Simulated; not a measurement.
# Si on a Ta(110) slab cut from the Im-3m phase: a line through a two-coordinate scan

How does the energy of Si on a Ta(110) slab cut from the Im-3m phase (3 atoms of substrate and one adsorbate in a 1 × 1 cell) vary with position of Si4 along the second surface vector, from above Ta3, at position of Si4 along the first surface vector, from above Ta3 = 0.167?

Program: an electronic-structure code. Level of theory: DFT PBE, scalar-relativistic, plane waves, PAW. These are calculated values, not measurements.

2 further runs of the same task are left out: 2 set aside as unsound or not needed.

**1. The starting structure**

Symmetry: Cm, No. 8, monoclinic system. Conventional cell: a = 3.319 Å, b = 4.694 Å, c = 20.027 Å, α = 90.00°, β = 90.00°, γ = 90.00°. Around Ta (site symmetry m) lie 6 Ta at 2.81 to 2.87 Å. Ta (site symmetry m) has 8 Ta at 2.81 to 2.87 Å as nearest neighbours. Around Ta (site symmetry m) lie 1 Si at 2.58 Å and 6 Ta at 2.81 to 2.87 Å. Around Si (site symmetry m) lie 1 Ta at 2.58 Å.

As a file:

```
CELL_PARAMETERS angstrom
2.87431 0.00000 0.00000
-0.95810 2.70993 0.00000
0.00000 0.00000 20.02669
ATOMIC_POSITIONS crystal
Ta 0.50000 0.50000 0.19973
Ta 0.00000 0.00000 0.31277
Ta 0.50000 0.50000 0.42577
Si 0.66667 0.66667 0.55137
```

This is the geometry of the first run shown, built on a cell relaxed beforehand with the same method.

**2. What is varied**

Atoms count from 1 in the order of the input.

Si is moved over the surface cell; relaxed at each place: the height of the adsorbate's atoms; substrate rigid; the origin of the map has the adsorbate above Ta3.

- position of Si4 along the first surface vector, from above Ta3: 6 values from 0.000 to 0.833, periodic
- position of Si4 along the second surface vector, from above Ta3: 6 values from 0.000 to 0.833, periodic

Relaxed at each point: the height of the adsorbate's atoms; substrate rigid. Points are written as (first, second).

The two vectors of the plane (Å): (2.874, 0.000, 0.000); (-0.958, 2.710, 0.000).

**3. Grid point (1/6, 1/6) of the map's two axes**

input.yaml reads:

```yaml
crystal:
  lattice:
    - [2.874309852, 0.0, 0.0]
    - [-0.958103284, 2.7099253168, 0.0]
    - [0.0, 0.0, 20.0266897253]
  atoms:
    - { symbol: Ta, position: [0.5, 0.5, 0.1997334584] }
    - { symbol: Ta, position: [0.0, 0.0, 0.3127671381] }
    - { symbol: Ta, position: [0.5, 0.5, 0.425766307] }
    - { symbol: Si, position: [0.6666666667, 0.6666666667, 0.5513672223] }
basis:
  ecutwfc: 420
kpoints:
  mp_grid: { grid: [10, 10, 1] }
hamiltonian:
  xc: pbe
  pseudopotentials: { kind: paw, paw: { folder: soft_1 } }
scf:
  occupations: { method: gaussian, width: 0.1 }
output:
  forces: true
  eigenvalues: true
relax:
  adjacent_minimum: "off"
  f_tol: 0.025
  max_steps: 16
  constraints: [{ sites: [0, 1, 2] }, { sites: [3], fix: xy }]
efield:
  axis: 3
  dipole_correction: true
  ramp_width: 0.04
```

Run with:

```
dft run input.yaml --threads 1 --pin off --max-ram 3072MiB --backend cpu --events-out ev --progress --plain --runs-dir out
```

The log of the run (excerpt; [...] marks lines left out):

```text
Warning: RAYON_NUM_THREADS=1 ignored (pool sized by the plan → 1); use --threads N
[...]
Pseudopotentials: kind: paw
Pseudopotential: Ta, paw, valence charge 13, recommended cutoff 420 eV (normal), <dir>
Pseudopotential: Si, paw, valence charge 4, recommended cutoff 420 eV (normal), <dir>
Functional definition: PBE
[...]
Crystal: 4 atoms, lattice volume = 155.991 Å³
Basis set: ecut = 420 eV, 3057 PW (Γ), exchange–correlation on 40×40×270 points (8 copies of the dense FFT grid, shifted against one another)
Bands: 26, of which v1, the nominal top of the filled ones, is band 22 counted from 1 (21 counted from 0)
Symmetry: 2 space group operations
Space group: Cm (ITA 8), of the structure as read, at distance tolerance 5.4e-5 Å
k-points: 31 of 100 (time reversal used)
[...]
SCF iter   1: F=—  HF=-30435.296514 eV  |F-HF|=—  |Δ(HF+E_count)|=         —  Δρ=3.92e-2  dr2=3.19e1  ethr=3.10e-3  p=0.000 e·Å  D=1.68e-6 V/Å  ΔV_dip=-0.00 eV  dr2_dipole=5.52e-1  V_vac-E_F(+/−)=7.22/7.22 eV  ⟨swp⟩=8.2  Hψ=4192  notcnv=0
[...]
WARN: efield: at this solve's end the planar-averaged density reaches 1.34e-5 e/Å³ inside the ramp window [0.8056, 0.9455] (bound 1e-5 e/Å³); the window's nearer edge stands 5.09 Å from this solve's nearest atom along the axis. Its work functions, free energy, forces, stress, dipole, [...]
relax step   1: F+E_penalty+E_count = -30433.05925603 eV  Δ(F+E_penalty+E_count) = +0.000e0 eV  max|allowed force component| = 2.999e-2 eV/Å  Δτ_max = 0.0000 Å  (7 SCF iters, dr2 threshold 1.56e-5 eV, accepted)
[...]
relax step   2: F+E_penalty+E_count = -30433.05931968 eV  Δ(F+E_penalty+E_count) = -6.364e-5 eV  max|allowed force component| = 1.420e-2 eV/Å  Δτ_max = 0.0074 Å  (5 SCF iters, accepted)
SCF converged after 5 iterations
Free energy (F): -30433.059320 eV
[...]
E sigma→0 (E₀):  -30433.048144 eV
Entropy (-TS):   -0.022352 eV (-5.588 meV/atom)
Fermi energy:    4.841138 eV
Dipole field:    D = -0.007680 V/Å  (p = -0.006620 e·Å, saw-weighted, corrected)
Work function:   Φ+ = 4.9412 eV   Φ− = 4.7874 eV
Levels:          The Fermi level and band energies are counted from a zero that moves with the ramp; work functions are not
Vacuum region:   at the solve's end the planar-averaged density reaches 1.34e-5 e/Å³ inside the ramp window [0.8056, 0.9455] (bound 1e-5 e/Å³)
[...]
--- Forces (eV/Å), atoms counted from 1 ---
  atom   1  Ta     0.01362456     0.01926804     0.04775393
  atom   2  Ta     0.04521761     0.06394735    -0.52432939
  atom   3  Ta    -0.37779128    -0.53427755     0.49071969
  atom   4  Si     0.31894123     0.45105101    -0.01419905
[...]
--- Band table (eV; the first three rows and the last of 31) ---
  k-point 0: bands = ["-62.6597", "-62.5234", "-62.3067", "-29.5499", "-29.2025", "-28.8372", "-28.7286", "-28.5986", "-28.5528", "-28.4848", "-28.4123", "-28.3524", "-5.0353", "-2.4258", "-0.7236", "0.2514", "2.4208", "3.2828", "4.0983", "4.4900", "5.1270", "5.4175", "5.7865", "5.8321", [...]
--- Relaxed structure (2 steps of the walk, 2 accepted, 0 SCFs on fresh bases) ---
  F+E_penalty+E_count = -30433.05931968 eV   max|allowed force component| = 1.420e-2 eV/Å
  atoms:
    - { symbol: Ta, position: [0.5, 0.5, 0.1997334584] }
    - { symbol: Ta, position: [0.0, 0.0, 0.3127671381] }
    - { symbol: Ta, position: [0.5, 0.5, 0.425766307] }
    - { symbol: Si, position: [0.6666666666999999, 0.6666666667, 0.5517363497957906] }
```

Wall time 26 s (1 thread of Arm Neoverse V1, shared host); peak memory 0.39 GiB.

Step by step:

```csv
step,E - E(step 1) (eV/cell),largest force component (eV/Å)
1,0.0000,0.0300
2,-0.0001,0.0142
```

Step 1 is the start.

A dipole layer in the vacuum cancels the field that periodic copies would set up if the slab's two faces differ.

Atoms 1, 2, 3, counted from 1, stay fixed.

This gives work function 4.94 eV (top face), 4.79 eV (bottom face); dipole along +c -0.007 e·Å per cell.

**4. Grid point (1/6, 2/6) of the map's two axes**

Edit input.yaml of step 3 so:

```diff
@@ -9,3 +9,3 @@
     - { symbol: Ta, position: [0.5, 0.5, 0.425766307] }
-    - { symbol: Si, position: [0.6666666667, 0.6666666667, 0.5513672223] }
+    - { symbol: Si, position: [0.6666666667, 0.8333333333, 0.5443159976] }
 basis:
```

Run with:

```
dft run input.yaml --threads 1 --pin off --max-ram 3072MiB --backend cpu --events-out ev --progress --plain --runs-dir out
```

The log of the run (excerpt; [...] marks lines left out):

```text
Warning: RAYON_NUM_THREADS=1 ignored (pool sized by the plan → 1); use --threads N
[...]
[... 4 set-up lines as earlier in the session ...]
[...]
Crystal: 4 atoms, lattice volume = 155.991 Å³
Basis set: ecut = 420 eV, 3057 PW (Γ), exchange–correlation on 40×40×270 points (8 copies of the dense FFT grid, shifted against one another)
Bands: 26, of which v1, the nominal top of the filled ones, is band 22 counted from 1 (21 counted from 0)
Symmetry: 1 space group operations
Space group: P1 (ITA 1), of the structure as read, at distance tolerance 5.4e-5 Å
k-points: 52 of 100 (time reversal used)
[...]
SCF iter   1: F=—  HF=-30435.510119 eV  |F-HF|=—  |Δ(HF+E_count)|=         —  Δρ=3.93e-2  dr2=3.05e1  ethr=3.10e-3  p=-0.000 e·Å  D=-1.95e-6 V/Å  ΔV_dip=0.00 eV  dr2_dipole=1.21e-1  V_vac-E_F(+/−)=7.26/7.26 eV  ⟨swp⟩=8.3  Hψ=7177  notcnv=0
[...]
WARN: efield: at this solve's end the planar-averaged density reaches 1.34e-5 e/Å³ inside the ramp window [0.8021, 0.9420] (bound 1e-5 e/Å³); the window's nearer edge stands 5.16 Å from this solve's nearest atom along the axis. Its work functions, free energy, forces, stress, dipole, [...]
Fermi energy:    4.796310 eV
Dipole field:    D = -0.012772 V/Å  (p = -0.011010 e·Å, saw-weighted, corrected)
Work function:   Φ+ = 5.0419 eV   Φ− = 4.7860 eV
Levels:          The Fermi level and band energies are counted from a zero that moves with the ramp; work functions are not
Vacuum region:   at the solve's end the planar-averaged density reaches 1.34e-5 e/Å³ inside the ramp window [0.8021, 0.9420] (bound 1e-5 e/Å³)
[...]
--- Forces (eV/Å), atoms counted from 1 ---
  atom   1  Ta     0.00934333    -0.00329958     0.06341907
  atom   2  Ta     0.10951758     0.08507370    -0.56153967
  atom   3  Ta    -0.26924339    -0.85494727     0.49706583
  atom   4  Si     0.15038681     0.77319734     0.00112593
[...]
--- Band table (eV; the first three rows and the last of 52) ---
[... band rows left out ...]
[...]
--- Relaxed structure (3 steps of the walk, 3 accepted, 0 SCFs on fresh bases) ---
  F+E_penalty+E_count = -30433.31264665 eV   max|allowed force component| = 1.126e-3 eV/Å
  atoms:
    - { symbol: Ta, position: [0.5, 0.5, 0.1997334584] }
    - { symbol: Ta, position: [0.0, 0.0, 0.3127671381] }
    - { symbol: Ta, position: [0.5, 0.5, 0.425766307] }
    - { symbol: Si, position: [0.6666666667, 0.8333333333000001, 0.5452538609727954] }
```

It took 61 s on 1 thread of Arm Neoverse V1, shared host; peak memory 0.45 GiB.

Step by step:

| step | energy from step 1 (eV/cell) | largest force component (eV/Å) |
| --- | --- | --- |
| 1 | 0.0000 | 0.1095 |
| 2 | -0.0009 | 0.0338 |
| 3 | -0.0010 | 0.0011 |

Step 1 is the start.

Read from this run: work function 5.04 eV (top face), 4.79 eV (bottom face); dipole along +c -0.011 e·Å per cell.

**5. The run at (1/6, 3/6) of the map's two axes**

Edit input.yaml of step 4 so:

```diff
@@ -9,3 +9,3 @@
     - { symbol: Ta, position: [0.5, 0.5, 0.425766307] }
-    - { symbol: Si, position: [0.6666666667, 0.8333333333, 0.5443159976] }
+    - { symbol: Si, position: [0.6666666667, 1.0, 0.5417358297] }
 basis:
```

Run with:

```
dft run input.yaml --threads 1 --pin off --max-ram 3072MiB --backend cpu --events-out ev --progress --plain --runs-dir out
```

The log of the run (excerpt; [...] marks lines left out):

```text
Warning: RAYON_NUM_THREADS=1 ignored (pool sized by the plan → 1); use --threads N
[...]
[... 4 set-up lines as earlier in the session ...]
[...]
Crystal: 4 atoms, lattice volume = 155.991 Å³
Basis set: ecut = 420 eV, 3057 PW (Γ), exchange–correlation on 40×40×270 points (8 copies of the dense FFT grid, shifted against one another)
Bands: 26, of which v1, the nominal top of the filled ones, is band 22 counted from 1 (21 counted from 0)
[... 2 set-up lines as earlier in the session ...]
k-points: 52 of 100 (time reversal used)
[...]
Fermi energy:    4.755668 eV
Dipole field:    D = -0.014810 V/Å  (p = -0.012767 e·Å, saw-weighted, corrected)
Work function:   Φ+ = 5.0944 eV   Φ− = 4.7977 eV
Levels:          The Fermi level and band energies are counted from a zero that moves with the ramp; work functions are not
[...]
--- Forces (eV/Å), atoms counted from 1 ---
  atom   1  Ta    -0.00647777    -0.01294751     0.08749548
  atom   2  Ta     0.09816740     0.07560582    -0.63749098
  atom   3  Ta    -0.26916174    -0.52778613     0.55098761
  atom   4  Si     0.17747297     0.46512482    -0.00105232
[...]
--- Band table (eV; the first three rows and the last of 52) ---
[... band rows left out ...]
[...]
--- Relaxed structure (4 steps of the walk, 4 accepted, 0 SCFs on fresh bases) ---
  F+E_penalty+E_count = -30433.60651979 eV   max|allowed force component| = 1.052e-3 eV/Å
  atoms:
    - { symbol: Ta, position: [0.5, 0.5, 0.1997334584] }
    - { symbol: Ta, position: [0.0, 0.0, 0.3127671381] }
    - { symbol: Ta, position: [0.5, 0.5, 0.425766307] }
    - { symbol: Si, position: [0.6666666667, 1.0, 0.5373367266441232] }
```

Run time: 80 s. Hardware: 1 thread of Arm Neoverse V1, shared host; peak memory 0.45 GiB.

Relaxation path:

```csv
step,E - E(step 1) (eV/cell),largest force component (eV/Å)
1,0.0000,0.4306
2,-0.0055,0.4354
3,-0.0199,0.0392
4,-0.0200,0.0011
```

Step 1 is the start.

From the log: work function 5.09 eV (top face), 4.80 eV (bottom face); dipole along +c -0.013 e·Å per cell.

**6. Point (1/6, 4/6) of the map's two axes**

Edit input.yaml of step 5 so:

```diff
@@ -9,3 +9,3 @@
     - { symbol: Ta, position: [0.5, 0.5, 0.425766307] }
-    - { symbol: Si, position: [0.6666666667, 1.0, 0.5417358297] }
+    - { symbol: Si, position: [0.6666666667, 1.1666666667, 0.5383239939] }
 basis:
```

Run with:

```
dft run input.yaml --threads 1 --pin off --max-ram 3072MiB --backend cpu --events-out ev --progress --plain --runs-dir out
```

The log of the run (excerpt; [...] marks lines left out):

```text
Warning: RAYON_NUM_THREADS=1 ignored (pool sized by the plan → 1); use --threads N
[...]
[... 4 set-up lines as earlier in the session ...]
[...]
Crystal: 4 atoms, lattice volume = 155.991 Å³
Basis set: ecut = 420 eV, 3057 PW (Γ), exchange–correlation on 40×40×270 points (8 copies of the dense FFT grid, shifted against one another)
Bands: 26, of which v1, the nominal top of the filled ones, is band 22 counted from 1 (21 counted from 0)
[... 2 set-up lines as earlier in the session ...]
k-points: 52 of 100 (time reversal used)
[...]
Fermi energy:    4.766508 eV
Dipole field:    D = -0.013729 V/Å  (p = -0.011835 e·Å, saw-weighted, corrected)
Work function:   Φ+ = 5.0689 eV   Φ− = 4.7938 eV
Levels:          The Fermi level and band energies are counted from a zero that moves with the ramp; work functions are not
[...]
--- Forces (eV/Å), atoms counted from 1 ---
  atom   1  Ta    -0.00985024     0.01139273     0.09939097
  atom   2  Ta     0.00815525    -0.00057121    -0.66651437
  atom   3  Ta    -0.50559920     0.39840678     0.56665596
  atom   4  Si     0.50729644    -0.40923032     0.00051713
[...]
--- Band table (eV; the first three rows and the last of 52) ---
[... band rows left out ...]
[...]
--- Relaxed structure (3 steps of the walk, 3 accepted, 0 SCFs on fresh bases) ---
  F+E_penalty+E_count = -30433.55484019 eV   max|allowed force component| = 5.171e-4 eV/Å
  atoms:
    - { symbol: Ta, position: [0.5, 0.5, 0.1997334584] }
    - { symbol: Ta, position: [0.0, 0.0, 0.3127671381] }
    - { symbol: Ta, position: [0.5, 0.5, 0.425766307] }
    - { symbol: Si, position: [0.6666666667000001, 1.1666666667000003, 0.5389601308222413] }
```

Run time: 61 s. Hardware: 1 thread of Arm Neoverse V1, shared host; peak memory 0.45 GiB.

Relaxation path:

| step | energy from step 1 (eV/cell) | largest force component (eV/Å) |
| --- | --- | --- |
| 1 | 0.0000 | 0.0770 |
| 2 | -0.0004 | 0.0308 |
| 3 | -0.0005 | 0.0005 |

Step 1 is the start.

From the log: work function 5.07 eV (top face), 4.79 eV (bottom face); dipole along +c -0.012 e·Å per cell.

**7. Grid point (1/6, 5/6) of the map's two axes**

Edit input.yaml of step 6 so:

```diff
@@ -9,3 +9,3 @@
     - { symbol: Ta, position: [0.5, 0.5, 0.425766307] }
-    - { symbol: Si, position: [0.6666666667, 1.1666666667, 0.5383239939] }
+    - { symbol: Si, position: [0.6666666667, 1.3333333333, 0.5483712204] }
 basis:
```

Run with:

```
dft run input.yaml --threads 1 --pin off --max-ram 3072MiB --backend cpu --events-out ev --progress --plain --runs-dir out
```

The log of the run (excerpt; [...] marks lines left out):

```text
Warning: RAYON_NUM_THREADS=1 ignored (pool sized by the plan → 1); use --threads N
[...]
[... 4 set-up lines as earlier in the session ...]
[...]
Crystal: 4 atoms, lattice volume = 155.991 Å³
Basis set: ecut = 420 eV, 3057 PW (Γ), exchange–correlation on 40×40×270 points (8 copies of the dense FFT grid, shifted against one another)
Bands: 26, of which v1, the nominal top of the filled ones, is band 22 counted from 1 (21 counted from 0)
[... 2 set-up lines as earlier in the session ...]
k-points: 31 of 100 (time reversal used)
[...]
SCF iter   1: F=—  HF=-30435.478227 eV  |F-HF|=—  |Δ(HF+E_count)|=         —  Δρ=3.95e-2  dr2=3.17e1  ethr=3.10e-3  p=0.000 e·Å  D=1.34e-7 V/Å  ΔV_dip=-0.00 eV  dr2_dipole=3.49e-1  V_vac-E_F(+/−)=7.22/7.22 eV  ⟨swp⟩=8.1  Hψ=4133  notcnv=0
[...]
WARN: efield: at this solve's end the planar-averaged density reaches 1.35e-5 e/Å³ inside the ramp window [0.8041, 0.9440] (bound 1e-5 e/Å³); the window's nearer edge stands 5.12 Å from this solve's nearest atom along the axis. Its work functions, free energy, forces, stress, dipole, [...]
Fermi energy:    4.820015 eV
Dipole field:    D = -0.009706 V/Å  (p = -0.008367 e·Å, saw-weighted, corrected)
Work function:   Φ+ = 4.9792 eV   Φ− = 4.7848 eV
Levels:          The Fermi level and band energies are counted from a zero that moves with the ramp; work functions are not
Vacuum region:   at the solve's end the planar-averaged density reaches 1.35e-5 e/Å³ inside the ramp window [0.8041, 0.9440] (bound 1e-5 e/Å³)
[...]
--- Forces (eV/Å), atoms counted from 1 ---
  atom   1  Ta    -0.02200096     0.01555703     0.07665925
  atom   2  Ta    -0.00586518     0.00414731    -0.59797178
  atom   3  Ta    -0.60365357     0.42684753     0.52018254
  atom   4  Si     0.63149047    -0.44653119     0.00103521
[...]
--- Band table (eV; the first three rows and the last of 31) ---
[... band rows left out ...]
[...]
--- Relaxed structure (3 steps of the walk, 3 accepted, 0 SCFs on fresh bases) ---
  F+E_penalty+E_count = -30433.23082008 eV   max|allowed force component| = 1.035e-3 eV/Å
  atoms:
    - { symbol: Ta, position: [0.5, 0.5, 0.1997334584] }
    - { symbol: Ta, position: [0.0, 0.0, 0.3127671381] }
    - { symbol: Ta, position: [0.5, 0.5, 0.425766307] }
    - { symbol: Si, position: [0.6666666667, 1.3333333333000001, 0.547252279302337] }
```

Wall time 36 s (1 thread of Arm Neoverse V1, shared host); peak memory 0.39 GiB.

Relaxation path:

| step | E - E(step 1) (eV/cell) | largest force component (eV/Å) |
| --- | --- | --- |
| 1 | 0.0000 | 0.1180 |
| 2 | -0.0011 | 0.0461 |
| 3 | -0.0013 | 0.0010 |

Step 1 is the start.

This gives work function 4.98 eV (top face), 4.78 eV (bottom face); dipole along +c -0.008 e·Å per cell.

**8. Results**

```
position of Si4 along the second surface vector, from above Ta3  step  energy (eV)  slope (eV per unit fraction)  height above the surface (Å)  work function of the top face (eV)  dipole moment (e·Å)
                                                          0.000     –         0.58                          0.55                          2.54                                4.88               −0.004
                                                          0.167     3         0.55                         −0.92                          2.52                                4.94               −0.007
                                                          0.333     4         0.29                         −1.95                          2.39                                5.04               −0.011
                                                          0.500     5         0.00                         −1.09                          2.23                                5.09               −0.013
                                                          0.667     6         0.05                          1.59                          2.27                                5.07               −0.012
                                                          0.833     7         0.38                          1.82                          2.43                                4.98               −0.008
```

Energies count from the lowest point of the line. Rows without a step come from runs not printed here or follow by symmetry. Slopes come from the forces (and the stress, where the cell changes), not from differences of energies.

**Reading.** The lowest point of the line is at 0.500. Energies and slopes round the minimum, fitted together, put the minimum at 0.5650, with a curvature of about 18 eV per (unit fraction)². The highest point computed, at 0.000, lies 0.58 eV above the lowest. This is one cut through a surface in two coordinates; the map's lowest point lies off it. Spin-orbit coupling is left out for Ta.
